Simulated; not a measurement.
# The cluster C₄Ge+: the relaxed shape and its frontier levels

Aim: characterise the cluster C₄Ge+ as a doublet: its structure, frontier levels and distribution of charge and spin.

Method: UKS PBE0-D4/def2-TZVP; program: unnamed code, Gaussian basis.

The runs, in order: a search for the lowest solution at PBE0-D4/def2-SVP; a single point at PBE0-D4/def2-TZVP.

4 further runs of the same task are left out: 4 set aside as unsound or not needed. Runs told in other sessions of the task aren't counted.

### 1 The relaxed structure

The doublet was relaxed beforehand with B3LYP-D4/def2-SVP. At that level it is the lowest of the isomers that a small search found.

5 atoms, charge 1, spin multiplicity 2.

Atoms are counted from 1 here; the program's logs count them from 0.

Bond lengths: Ge1–C5 1.858 Å, C2–C3 1.349 Å, C2–C4 1.227 Å, C3–C5 1.247 Å. Angles: C3–C2–C4 180.0°, C2–C3–C5 180.0°, Ge1–C5–C3 179.9°.

The ion is computed in the gas phase, without counter-ions or solvent.

Bonds by kind at the end (by distance):

```
bond  count  shortest (Å)  longest (Å)
 C–C      3         1.227        1.349
C–Ge      1         1.858        1.858
```

### 2 Searching for the lowest solution, PBE0-D4/def2-SVP

start.molden holds the orbitals of an earlier run on this state, given as this run's starting guess.

in.yaml reads:

```yaml
crystal:
  periodic: [false, false, false]
  atoms:
    - {symbol: Ge, position_ang: [-1.976268, -2.163891, -0.728407]}
    - {symbol: C, position_ang: [0.938884, 1.027907, 0.345546]}
    - {symbol: C, position_ang: [0.055392, 0.061150, 0.021735]}
    - {symbol: C, position_ang: [1.743022, 1.907266, 0.639259]}
    - {symbol: C, position_ang: [-0.761029, -0.832442, -0.278133]}
basis:
  gaussian: {orbitals: def2-SVP, initial_orbitals: start.molden}
total_charge: 1
magnetization: {spin_polarized: true, initial_magnetization: 1}
hamiltonian: {xc: pbe0, dispersion: d4}
output: {orbitals: {seedname: orbitals}}
```

Command:

```bash
> dft run in.yaml --threads 4 --pin off --events-out ev --progress --plain --max-ram 4787MiB
```

Log:

```text
Functional definition: PBE0
  name "PBE0"
  cite "Adamo & Barone, J. Chem. Phys. 110, 6158 (1999) doi:10.1063/1.478522"
  cite "Perdew, Burke & Ernzerhof, Phys. Rev. Lett. 77, 3865 (1996) doi:10.1103/PhysRevLett.77.3865"
  parent pbe
  parameter a = 0.25
  parameter kappa = 0.804
  parameter beta = 0.06672455060314922
  exchange = (1 - a)*pbe_x(kappa = kappa, mu = beta*pi^2/3) + a*exact_x
  correlation = pbe_c(beta = beta)
902 factors; integrals over basis functions are off by at most 7.0e-4 eV
mean field evaluation 1: about -60523.6692 eV, gradient 1.9e2 eV
mean field evaluation 2: about -60557.8501 eV, gradient 5.6e1 eV
mean field evaluation 4: about -60618.1628 eV, gradient 2.1e1 eV
mean field evaluation 8: about -60628.1221 eV, gradient 3.3e-1 eV
mean field evaluation 16: about -60601.7543 eV, gradient 5.1e1 eV
mean field evaluation 32: about -60628.2780 eV, gradient 4.1e-2 eV
mean field -60628.27803029 eV, -2228.0481222903 hartree, gradient 2.1e-5 eV, S^2 0.893025; 5 other end points of the search recorded, 0 dependent functions left out
reference -60628.27805490 eV, -2228.0481231947 hartree; 28, 27 occupied and 60, 61 virtual orbitals, 902 factors
Total energy: -60628.38052294 eV, -2228.0518888259 hartree
```

Wall time 1.8 s (4 threads of Intel Xeon 6975P-C, shared host).

Report: HOMO -13.08 eV, LUMO -9.65 eV (over both spins); ⟨S²⟩ 0.893 (pure: 0.75).

### 3 Single point, PBE0-D4/def2-TZVP

Edit in.yaml of step 2 so:

```diff
@@ -9,3 +9,3 @@
 basis:
-  gaussian: {orbitals: def2-SVP, initial_orbitals: start.molden}
+  gaussian: {orbitals: def2-TZVP, initial_orbitals: start.molden}
 total_charge: 1
@@ -13,2 +13,3 @@
 hamiltonian: {xc: pbe0, dispersion: d4}
+scf: {omitted_lower_state_checks: [starts]}
 output: {orbitals: {seedname: orbitals}}
```

Launched as before.

Log:

```text
Functional definition: PBE0
  name "PBE0"
  cite "Adamo & Barone, J. Chem. Phys. 110, 6158 (1999) doi:10.1063/1.478522"
  cite "Perdew, Burke & Ernzerhof, Phys. Rev. Lett. 77, 3865 (1996) doi:10.1103/PhysRevLett.77.3865"
  parent pbe
  parameter a = 0.25
  parameter kappa = 0.804
  parameter beta = 0.06672455060314922
  exchange = (1 - a)*pbe_x(kappa = kappa, mu = beta*pi^2/3) + a*exact_x
  correlation = pbe_c(beta = beta)
these checks for a lower state are left out or cut short: starts
1121 factors; their error is unknown
mean field evaluation 1: about -60636.8828 eV, gradient 1.0e2 eV
mean field evaluation 2: about -60639.5245 eV, gradient 2.5e0 eV
mean field evaluation 4: about -60639.8330 eV, gradient 2.4e-1 eV
mean field evaluation 8: about -60639.8331 eV, gradient 2.2e-5 eV
mean field -60639.83314396 eV, -2228.4727648853 hartree, gradient 2.2e-5 eV, S^2 0.888926; 0 other end points of the search recorded, 0 dependent functions left out
reference -60639.83317198 eV, -2228.4727659149 hartree; 28, 27 occupied and 144, 145 virtual orbitals, 1121 factors
Total energy: -60639.93564002 eV, -2228.4765315461 hartree
Checks for a lower state left out: starts
```

Wall time 1.8 s (4 threads of Intel Xeon 6975P-C, shared host).

HOMO -13.02 eV, LUMO -9.72 eV (over both spins); ⟨S²⟩ 0.889 (pure: 0.75).

Mulliken charges, from this run's orbitals:

```
atom  value (e)
 Ge1       0.76
  C2      -0.04
  C3      -0.16
  C4       0.24
  C5       0.20
```

Mulliken spin populations:

```
atom  value (e)
 Ge1      -0.11
  C2      -0.26
  C3       0.15
  C4       1.41
  C5      -0.19
```

Largest Mayer bond orders: C3–C5 2.73; C2–C4 2.50; C2–C3 1.57; Ge1–C5 0.76; Ge1–C3 0.41; C4–C5 0.16.

### 4 Results

```
                                         quantity                          value
                                      point group                            C∞v
                                   commonest bond  C–C, 3 of mean length 1.274 Å
HOMO, LUMO at PBE0-D4/def2-TZVP (over both spins)               -13.02, -9.72 eV
                                             ⟨S²⟩                          0.889
```

**Reading.** No usable vibrations, so a minimum isn't proven. Whether this spin is the lowest isn't tested here.
